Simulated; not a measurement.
# GaP: further runs on the relaxed cell

This session takes GaP and sets out to repeat the electronic structure at other levels of theory.

Computed with an electronic-structure code (DFT PBE, scalar-relativistic, plane waves, PAW, unless a step's input says otherwise).

1 further run of the same task is left out (set aside as unsound or not needed).

**1. The starting structure**

Symmetry: P6_3mc, No. 186, hexagonal system. The conventional cell has a = 3.881 Å, b = 3.881 Å, c = 6.394 Å, α = 90.00°, β = 90.00°, γ = 120.00°. Ga (site symmetry 3m) is surrounded by 4 P at 2.38 to 2.39 Å. P (site symmetry 3m) has 4 Ga at 2.38 to 2.39 Å as nearest neighbours.

As a file:

```cif
data_structure
_symmetry_space_group_name_H-M 'P6_3mc'
_symmetry_Int_Tables_number 186
_cell_length_a 3.8811
_cell_length_b 3.8811
_cell_length_c 6.3937
_cell_angle_alpha 90.000
_cell_angle_beta 90.000
_cell_angle_gamma 120.000
_cell_volume 83.41
loop_
_atom_site_label
_atom_site_type_symbol
_atom_site_symmetry_multiplicity
_atom_site_Wyckoff_symbol
_atom_site_fract_x
_atom_site_fract_y
_atom_site_fract_z
_atom_site_occupancy
Ga1 Ga 2 b 0.66667 0.33333 0.49995 1
P1 P 2 b 0.66667 0.33333 0.87405 1
```

It goes back to an entry of the Materials Project, which need not be the stable form.

This cell was relaxed beforehand with the same method: volume 20.85 Å³/atom, gap on the mesh 1.29 eV.

**2. The same geometry with PBE with spin-orbit coupling**

input.yaml

```yaml
crystal:
  lattice:
    - [3.8811119898, 0.0, 0.0]
    - [-1.9405559949, 3.3611415781, 0.0]
    - [0.0, 0.0, 6.3936801243]
  atoms:
    - { symbol: Ga, position: [0.6666666667, 0.3333333333, 0.4999502994] }
    - { symbol: Ga, position: [0.3333333333, 0.6666666667, -4.97006e-05] }
    - { symbol: P, position: [0.6666666667, 0.3333333333, 0.8740497006] }
    - { symbol: P, position: [0.3333333333, 0.6666666667, 0.3740497006] }
basis:
  ecutwfc: 420
kpoints:
  mp_grid: { grid: [9, 9, 4] }
  band_path:
    path:
      - [[0.0, 0.0, 0.0], [0.5, 0.0, 0.0], [0.33333333, 0.33333333, 0.0], [0.0, 0.0, 0.0], [0.0, 0.0, 0.5], [0.5, 0.0, 0.5], [0.33333333, 0.33333333, 0.5], [0.0, 0.0, 0.5]]
      - [[0.5, 0.0, 0.5], [0.5, 0.0, 0.0]]
      - [[0.33333333, 0.33333333, 0.5], [0.33333333, 0.33333333, 0.0]]
    npoints: 10
hamiltonian:
  xc: pbe
scf:
  occupations: { method: gaussian, width: 0.02 }
output:
  forces: true
  stress: true
  eigenvalues: true
  populations: true
  dos: { projected: true, de: 0.02 }
  bader: false
  write_density: true
  write_potential: true
  elf: true
  volumetric_format: npy
magnetization:
  noncollinear: true
  spin_orbit: true
```

Run with:

```bash
$ dft run input.yaml --threads 2 --pin off --max-ram 5120MiB --backend cpu --events-out ev --progress --plain --runs-dir out
```

The program printed:

```text
Warning: RAYON_NUM_THREADS=2 ignored (pool sized by the plan → 2); use --threads N
Engine: dft, x86_64-unknown-linux-gnu
Pseudopotentials: kind: paw_fr
Pseudopotential: Ga, paw_fr, valence charge 13, recommended cutoff 420 eV (normal), Ga.paw#standard-fr
Pseudopotential: P, paw_fr, valence charge 5, recommended cutoff 420 eV (normal), P.paw#standard-fr
Functional definition: PBE
  parameter kappa = 0.804
  parameter beta = 0.06672455060314922
  exchange = pbe_x(kappa = kappa, mu = beta*pi^2/3)
  correlation = pbe_c(beta = beta)
non-collinear run that drives no moment, with spin-orbit: no starting moment large enough to seed its density (crystal.atoms[].spin), no starting occupations that ask for one, no magnetisation constraint and no magnetic field, so the semilocal B_xc is pinned to zero
Crystal: 4 atoms, lattice volume = 83.405 Å³
Basis set: ecut = 420 eV, 1665 PW (Γ), exchange–correlation on 54×54×90 points (8 copies of the dense FFT grid, shifted against one another)
Bands: 44, of which v1, the nominal top of the filled ones, is band 36 counted from 1 (35 counted from 0)
Symmetry: 12 space group operations + 12 with time reversal
Magnetic group: BNS 186.204 (UNI 1434), of the structure as read, at distance tolerance 4.4e-5 Å
k-points: 36 of 324 (time reversal used)
Projection manifold: j_resolved (fully-relativistic pseudo-atomic orbitals)
Non-local potential: Ga, projectors of the file, l = 0: 2, l = 1: 4, l = 2: 6, l = 3: 2
Non-local potential: P, projectors of the file, l = 0: 2, l = 1: 4, l = 2: 4
PAW form: soft (Blöchl's): semilocal exchange-correlation on the pseudo side does not see the compensation charge
PAW one-centre angular grid: Ga, 590 points (default); XC on 64 Gauss nodes
PAW one-centre angular grid: P, 110 points (default); XC on 64 Gauss nodes
Initial density: superposition of atomic densities (chi_scale 0.1, normalization cell, long waves kept (reshape's long-wave potential 0.00 eV rms))
Initial wavefunctions: pseudopotential atomic-orbital guess
Functional: x = pbe(κ = 0.804, μ = 0.2195149727645171), c = pbe(β = 0.06672455060314922)
SCF iter   1: F=—  HF=-9079.551283 eV  |F-HF|=—  |Δ(HF+E_count)|=         —  Δρ=4.15e-2  dr2=1.33e0  dr2_m=0.00e0 (ungated)  ethr=3.10e-3  |M|=0.00e0 ∫|m|=0.00e0 μB  |m|>n=0.0e0 m-floor=0.0e0 τ_xc=0.0e0  β_m=0.30  ⟨swp⟩=7.4  Hψ=8003  notcnv=0
preconditioner: auto → Resta (q_TF=auto, 2.372 Å⁻¹)  ε∞=4.2  [insulator: Δε(μ)=1.518 eV  Ē_g=13.647 eV  σ=0.020 eV  W_gap=1.00  n_scr=22 (ndim 8)  ℏωp=24.4 eV  f_vac=0.000  D(μ)=0.00/eV (n_scr^D=0)  ε∞_Penn≈4.2]
spin=Noncollinear: Resta preconditioning applied to the charge; magnetization (m_x, m_y, m_z) channels mix plain (no charge-response kernel on spin).
SCF iter   2: F=—  HF=-9079.374765 eV  |F-HF|=—  |Δ(HF+E_count)|=   1.77e-1  Δρ=3.03e-2  dr2=6.74e-1  dr2_m=0.00e0 (ungated)  ethr=3.10e-3  |M|=0.00e0 ∫|m|=0.00e0 μB  |m|>n=0.0e0 m-floor=0.0e0 τ_xc=0.0e0  β_m=0.65  ⟨swp⟩=1.0  Hψ=1872  notcnv=0  defer=10
SCF iter   3: F=—  HF=-9079.245137 eV  |F-HF|=—  |Δ(HF+E_count)|=   1.30e-1  Δρ=4.40e-3  dr2=1.96e-2  dr2_m=0.00e0 (ungated)  ethr=1.87e-3  |M|=0.00e0 ∫|m|=0.00e0 μB  |m|>n=0.0e0 m-floor=0.0e0 τ_xc=0.0e0  β_m=0.69  ⟨swp⟩=2.0  Hψ=2070  notcnv=0  defer=124
SCF iter   4: F=—  HF=-9079.247645 eV  |F-HF|=—  |Δ(HF+E_count)|=   2.51e-3  Δρ=1.95e-3  dr2=4.34e-3  dr2_m=0.00e0 (ungated)  ethr=5.44e-5  |M|=0.00e0 ∫|m|=0.00e0 μB  |m|>n=0.0e0 m-floor=0.0e0 τ_xc=0.0e0  β_m=0.64  ⟨swp⟩=3.0  Hψ=3094  notcnv=0  defer=124
SCF iter   5: F=—  HF=-9079.248108 eV  |F-HF|=—  |Δ(HF+E_count)|=   4.63e-4  Δρ=9.47e-4  dr2=6.79e-4  dr2_m=0.00e0 (ungated)  ethr=1.21e-5  |M|=0.00e0 ∫|m|=0.00e0 μB  |m|>n=0.0e0 m-floor=0.0e0 τ_xc=0.0e0  β_m=0.82  ⟨swp⟩=2.0  Hψ=2920  notcnv=0  defer=124
SCF iter   6: F=—  HF=-9079.249118 eV  |F-HF|=—  |Δ(HF+E_count)|=   1.01e-3  Δρ=1.68e-4  dr2=2.81e-5  dr2_m=0.00e0 (ungated)  ethr=1.89e-6  |M|=0.00e0 ∫|m|=0.00e0 μB  |m|>n=0.0e0 m-floor=0.0e0 τ_xc=0.0e0  β_m=0.90  ⟨swp⟩=2.0  Hψ=2910  notcnv=0  defer=124
SCF iter   7: F=—  HF=-9079.249180 eV  |F-HF|=—  |Δ(HF+E_count)|=   6.22e-5  Δρ=3.42e-5  dr2=1.09e-6  dr2_m=0.00e0 (ungated)  ethr=7.80e-8  |M|=0.00e0 ∫|m|=0.00e0 μB  |m|>n=0.0e0 m-floor=0.0e0 τ_xc=0.0e0  β_m=0.95  ⟨swp⟩=2.2  Hψ=2892  notcnv=0  defer=124
SCF iter   8: F=-9079.249184 eV  HF=-9079.249184 eV  |F-HF|=8.13e-8  |Δ(HF+E_count)|=   4.35e-6  Δρ=6.80e-6  dr2=4.83e-8  dr2_m=0.00e0 (ungated)  ethr=2.78e-10  |M|=0.00e0 ∫|m|=0.00e0 μB  |m|>n=0.0e0 m-floor=0.0e0 τ_xc=0.0e0  ⟨swp⟩=14.9  Hψ=13549  notcnv=0
SCF 1 converged in 8 iterations: F = -9079.249184 eV  dr2 = 4.83e-8
NSCF: frozen V_eff on 93 k-points
SCF converged after 8 iterations
Magnetization: |M| = 0.0000 μB,  M = (+0.0000, +0.0000, +0.0000) μB
Absolute magnetization: 0.0000 μB (∫|m|)
  site 0: m = (+0.0000, +0.0000, +0.0000) μB, |m| = 0.0000 μB  (R = 0.98 Å)
  site 1: m = (+0.0000, +0.0000, +0.0000) μB, |m| = 0.0000 μB  (R = 0.98 Å)
  site 2: m = (+0.0000, +0.0000, +0.0000) μB, |m| = 0.0000 μB  (R = 0.98 Å)
  site 3: m = (+0.0000, +0.0000, +0.0000) μB, |m| = 0.0000 μB  (R = 0.98 Å)
Free energy (F): -9079.249184 eV
Harris-Foulkes:  -9079.249184 eV  (|F-HF|=8.13e-8)
Internal energy: -9079.249184 eV  (E = F + TS)
E sigma→0 (E₀):  -9079.249184 eV
Fermi energy:    7.463612 eV
--- Per-component energies (eV) ---
  E_band       = -127.378779
  E_kinetic    = 370.858825
  E_local      = -4445.543127  (includes V_loc(G=0)·N_el)
  E_nonlocal   = 917.985795
  E_hartree    = 2052.676946
  E_xc         = -260.625001
  E_vxc        = -236.825801  (∫ρ·V_xc dr)
  E_paw        = -5117.743080  (= ΣΔE_a)
  E_vpaw       = -839.203819  (= ΣTr[D̂ρ^β])
  E_aug_tail   = -0.000210  (compensation charges beyond the density's cutoff)
  E_ewald      = -2596.859332
  E_smearing   = -0.000000  (= −TS)
  E_closure    = 0.000000  (closes the sum)
  Σ components = -9079.249184   (vs F -9079.249184, Δ=0.00e0)
--- Forces (eV/Å), atoms counted from 1 ---
  atom   1  Ga     0.00000000    -0.00000000     0.00027326
  atom   2  Ga     0.00000000     0.00000000     0.00027326
  atom   3  P     -0.00000000    -0.00000000    -0.00028774
  atom   4  P      0.00000000     0.00000000    -0.00028774
  max |Σ_I F_I| component: 2.90e-5 eV/Å
--- Stress (GPa, compression-positive) ---
        0.024109      -0.000000      -0.000000
        0.000000       0.024109       0.000000
       -0.000000       0.000000       0.027749
  P = ⅓ Tr σ = 0.0253 GPa (0.253 kbar)
--- Band table (eV; the first three rows and the last of 36) ---
  k-point 0: bands = ["-8.0333", "-8.0333", "-8.0153", "-8.0153", "-8.0132", "-8.0132", "-8.0075", "-8.0075", "-7.6003", "-7.6003", "-7.5885", "-7.5885", "-7.5500", "-7.5500", "-7.5387", "-7.5387", "-7.5343", "-7.5343", "-7.5085", "-7.5085", "-5.5680", "-5.5680", "-3.6082", "-3.6082", "0.2365", "0.2365", "5.5784", "5.5784", "5.6460", "5.6460", "6.6300", "6.6300", "6.7899", "6.7899", "6.8338", "6.8338", "8.0935", "8.0935", "8.4090", "8.4090", "10.4024", "10.4024", "10.5266", "10.5266"]
  k-point 1: bands = ["-8.0298", "-8.0298", "-8.0156", "-8.0156", "-8.0143", "-8.0143", "-8.0088", "-8.0088", "-7.5999", "-7.5999", "-7.5914", "-7.5914", "-7.5480", "-7.5480", "-7.5404", "-7.5404", "-7.5304", "-7.5304", "-7.5122", "-7.5122", "-5.3751", "-5.3751", "-4.0672", "-4.0672", "1.0556", "1.0556", "5.0238", "5.0238", "5.7204", "5.7204", "5.7874", "5.7874", "6.5570", "6.5570", "6.6154", "6.6154", "8.2919", "8.2919", "9.3254", "9.3254", "10.6207", "10.6207", "10.7289", "10.7289"]
  k-point 2: bands = ["-8.0222", "-8.0222", "-8.0222", "-8.0222", "-8.0116", "-8.0116", "-8.0116", "-8.0116", "-7.5970", "-7.5970", "-7.5970", "-7.5970", "-7.5441", "-7.5441", "-7.5441", "-7.5441", "-7.5213", "-7.5213", "-7.5213", "-7.5213", "-4.8276", "-4.8276", "-4.8276", "-4.8276", "2.8642", "2.8642", "2.8642", "2.8642", "6.1007", "6.1007", "6.1007", "6.1007", "6.1651", "6.1651", "6.1651", "6.1651", "8.8488", "8.8488", "8.8488", "8.8488", "11.1781", "11.1781", "11.1781", "11.1781"]
  k-point 35: bands = ["-8.0631", "-8.0631", "-8.0277", "-8.0277", "-7.9990", "-7.9990", "-7.9815", "-7.9815", "-7.6305", "-7.6305", "-7.5853", "-7.5853", "-7.5390", "-7.5390", "-7.5273", "-7.5273", "-7.5265", "-7.5265", "-7.5093", "-7.5093", "-2.9082", "-2.9082", "-2.9069", "-2.9069", "0.2494", "0.2494", "0.2611", "0.2611", "2.9935", "2.9935", "3.0180", "3.0180", "5.1271", "5.1271", "5.1418", "5.1418", "9.2456", "9.2456", "9.2609", "9.2609", "11.6263", "11.6263", "11.6609", "11.6609"]
--- Löwdin populations: 4 sites ---
  site symbol       q [e]
     0     Ga     12.9368
     1     Ga     12.9368
     2      P      5.0126
     3      P      5.0126
  spilling = 0.002809 (of n_electrons = 36.000000)
```

It took 21 s on 2 threads of AMD EPYC 9R45 (Zen 5), shared host; peak memory 0.81 GiB.

Site by site:

```
atom  Löwdin electrons
 Ga1             12.94
 Ga2             12.94
  P3              5.01
  P4              5.01
```

From bands.tsv, the levels nearest the gap at the path's corners, in eV from the valence-band top:

| point | band 33 | band 34 | band 35 | band 36 | band 37 | band 38 | band 39 | band 40 |
| --- | --- | --- | --- | --- | --- | --- | --- | --- |
| Γ | -0.04 | -0.04 | 0.00 | 0.00 | 1.26 | 1.26 | 1.57 | 1.57 |
| M | -2.38 | -2.38 | -1.19 | -1.19 | 1.53 | 1.53 | 2.76 | 2.76 |
| K | -3.02 | -3.01 | -2.78 | -2.78 | 2.29 | 2.29 | 4.77 | 4.82 |
| Γ | -0.04 | -0.04 | 0.00 | 0.00 | 1.26 | 1.26 | 1.57 | 1.57 |
| A | -0.67 | -0.67 | -0.67 | -0.67 | 2.02 | 2.02 | 2.02 | 2.02 |
| L | -2.05 | -2.05 | -2.05 | -2.05 | 1.65 | 1.65 | 1.65 | 1.65 |
| H | -1.71 | -1.71 | -1.69 | -1.69 | 2.41 | 2.41 | 2.43 | 2.43 |
| A | -0.67 | -0.67 | -0.67 | -0.67 | 2.02 | 2.02 | 2.02 | 2.02 |
| L | -2.05 | -2.05 | -2.05 | -2.05 | 1.65 | 1.65 | 1.65 | 1.65 |
| M | -2.38 | -2.38 | -1.19 | -1.19 | 1.53 | 1.53 | 2.76 | 2.76 |
| H | -1.71 | -1.71 | -1.69 | -1.69 | 2.41 | 2.41 | 2.43 | 2.43 |
| K | -3.02 | -3.01 | -2.78 | -2.78 | 2.29 | 2.29 | 4.77 | 4.82 |

Highest filled and lowest empty level along the path:

```
distance (1/Å)  highest filled (eV)  lowest empty (eV)
          0.00                 0.00               1.26
          0.37                -0.48               2.12
          0.75                -1.10               1.61
          1.04                -1.40               1.85
          1.26                -2.34               2.66
          1.47                -2.78               2.29
          1.91                -1.53               3.25
          2.34                -0.23               2.12
          2.65                -0.04               1.29
          2.85                -0.30               1.54
          3.04                -0.67               2.02
          3.42                -1.27               2.64
          3.79                -1.95               1.78
          4.09                -1.92               1.82
          4.30                -1.77               2.32
          4.52                -1.69               2.41
          4.95                -2.12               2.89
          5.38                -0.95               2.75
          5.65                -1.92               1.53
          5.84                -1.48               1.70
          6.04                -1.20               1.54
          6.19                -1.84               2.62
          6.38                -2.59               2.79
          6.58                -2.78               2.29
```

Counts of states by energy window (eV from the valence-band top), total and by projection:

| from | to | total | Ga 4s | Ga 4p | P 3s | P 3p |
| --- | --- | --- | --- | --- | --- | --- |
| -6 | -5 | 1.23 | 0.41 | 0.13 | 0.14 | 0.54 |
| -5 | -4 | 0.79 | 0.14 | 0.16 | 0.08 | 0.39 |
| -4 | -3 | 1.90 | 0.12 | 0.59 | 0.07 | 1.10 |
| -3 | -2 | 2.72 | 0.09 | 0.80 | 0.05 | 1.75 |
| -2 | -1 | 2.97 | 0.04 | 0.77 | 0.02 | 2.09 |
| -1 | 0 | 0.64 | 0.00 | 0.12 | 0.00 | 0.51 |
| 0 | 1 | 0.00 | 0.00 | 0.00 | 0.00 | 0.00 |
| 1 | 2 | 0.44 | 0.11 | 0.13 | 0.07 | 0.08 |
| 2 | 3 | 2.85 | 0.68 | 0.78 | 0.37 | 0.71 |

The solved bands begin to run out at 3.0 eV, so nothing above is shown.

A further 26 or so states lie below the table's range.

Density in a lattice plane of the grid's cell (edges 3.88 and 6.39 Å, at 0.333 of the third edge), which holds Ga and P.

Values in e/Å³, 12 rows by 8 columns:
```
 0.29  0.18  0.20  0.39  0.73  0.31  0.47  0.63
 0.21  0.10  0.12  0.30  0.65  0.31  0.44  0.55
 0.10  0.05  0.05  0.16  0.43  0.73  0.67  0.32
 0.07  0.03  0.04  0.10  0.27  0.49  0.44  0.20
 0.12  0.07  0.08  0.16  0.57  3.32  2.01  0.36
 0.24  0.18  0.18  0.29  1.48 34.43 16.30  0.74
 0.29  0.29  0.29  0.31  0.61  3.33  2.01  0.44
 0.21  0.25  0.24  0.20  0.19  0.24  0.22  0.18
 0.10  0.14  0.13  0.09  0.06  0.04  0.05  0.07
 0.07  0.09  0.09  0.06  0.05  0.04  0.04  0.05
 0.12  0.13  0.13  0.12  0.13  0.15  0.14  0.12
 0.23  0.21  0.20  0.27  0.43  0.54  0.53  0.36
```
Columns run along the first of these edges and rows up along the second, over one cell in 8 and 12 even steps from the bottom left corner. Atoms in the plane (fractional): Ga at (0.67, 0.50), P at (0.67, 0.87).

ELF in the same plane.

Values, 12 rows by 8 columns:
```
0.68 0.29 0.36 0.78 0.81 0.08 0.22 0.85
0.60 0.21 0.29 0.70 0.70 0.09 0.17 0.76
0.33 0.06 0.10 0.49 0.80 0.90 0.88 0.72
0.15 0.03 0.05 0.25 0.51 0.55 0.55 0.45
0.25 0.18 0.20 0.25 0.25 0.13 0.16 0.24
0.49 0.55 0.56 0.38 0.16 0.13 0.01 0.24
0.68 0.69 0.70 0.57 0.26 0.13 0.16 0.31
0.60 0.62 0.62 0.55 0.31 0.23 0.23 0.38
0.33 0.48 0.45 0.27 0.11 0.07 0.08 0.15
0.15 0.27 0.25 0.12 0.05 0.04 0.04 0.06
0.25 0.22 0.22 0.27 0.37 0.42 0.41 0.34
0.48 0.24 0.28 0.61 0.80 0.72 0.75 0.77
```
Columns run along the first of these edges and rows up along the second, over one cell in 8 and 12 even steps from the bottom left corner. Atoms in the plane (fractional): Ga at (0.67, 0.50), P at (0.67, 0.87).

Both are smooth fields of the valence electrons: close to the nuclei they are not physical.

The highest ELF values outside the cores: 0.91 on the P–Ga line, 0.9 Å from P.

**3. Band edges anywhere in the zone (PBE with spin-orbit coupling)**

input.yaml

```yaml
crystal:
  lattice:
    - [3.8811119898, 0.0, 0.0]
    - [-1.9405559949, 3.3611415781, 0.0]
    - [0.0, 0.0, 6.3936801243]
  atoms:
    - { symbol: Ga, position: [0.6666666667, 0.3333333333, 0.4999502994] }
    - { symbol: Ga, position: [0.3333333333, 0.6666666667, -4.97006e-05] }
    - { symbol: P, position: [0.6666666667, 0.3333333333, 0.8740497006] }
    - { symbol: P, position: [0.3333333333, 0.6666666667, 0.3740497006] }
basis:
  ecutwfc: 420
kpoints:
  mp_grid: { grid: [9, 9, 4] }
  band_path: { path: [VBM, CBM], npoints: 2 }
hamiltonian:
  xc: pbe
scf:
  occupations: { method: gaussian, width: 0.02 }
output:
  forces: false
  stress: false
  eigenvalues: true
magnetization:
  noncollinear: true
  spin_orbit: true
checkpoint:
  read: start.run
  write: ck
  compress: false
  write_wavefunctions: false
  write_every: 100000
```

Run with:

```bash
$ dft run input.yaml --threads 2 --pin off --max-ram 5120MiB --backend cpu --events-out ev --progress --plain --runs-dir out
```

The program printed (excerpt; [...] marks lines left out):

```text
[...]
SCF converged after 3 iterations
Magnetization: |M| = 0.0000 μB,  M = (+0.0000, +0.0000, +0.0000) μB
Absolute magnetization: 0.0000 μB (∫|m|)
  site 0: m = (+0.0000, +0.0000, +0.0000) μB, |m| = 0.0000 μB  (R = 0.98 Å)
  site 1: m = (+0.0000, +0.0000, +0.0000) μB, |m| = 0.0000 μB  (R = 0.98 Å)
  site 2: m = (+0.0000, +0.0000, +0.0000) μB, |m| = 0.0000 μB  (R = 0.98 Å)
  site 3: m = (+0.0000, +0.0000, +0.0000) μB, |m| = 0.0000 μB  (R = 0.98 Å)
Free energy (F): -9079.249175 eV
[...]
E sigma→0 (E₀):  -9079.249175 eV
Fermi energy:    7.463546 eV
[...]
--- Band table (eV; the first three rows and the last of 36) ---
[...]
```

It took 20 s on 2 threads of AMD EPYC 9R45 (Zen 5), shared host; peak memory 0.72 GiB.

start.run is the saved state of the run that this one goes on from.

(Part 1 of 2 ends here.)
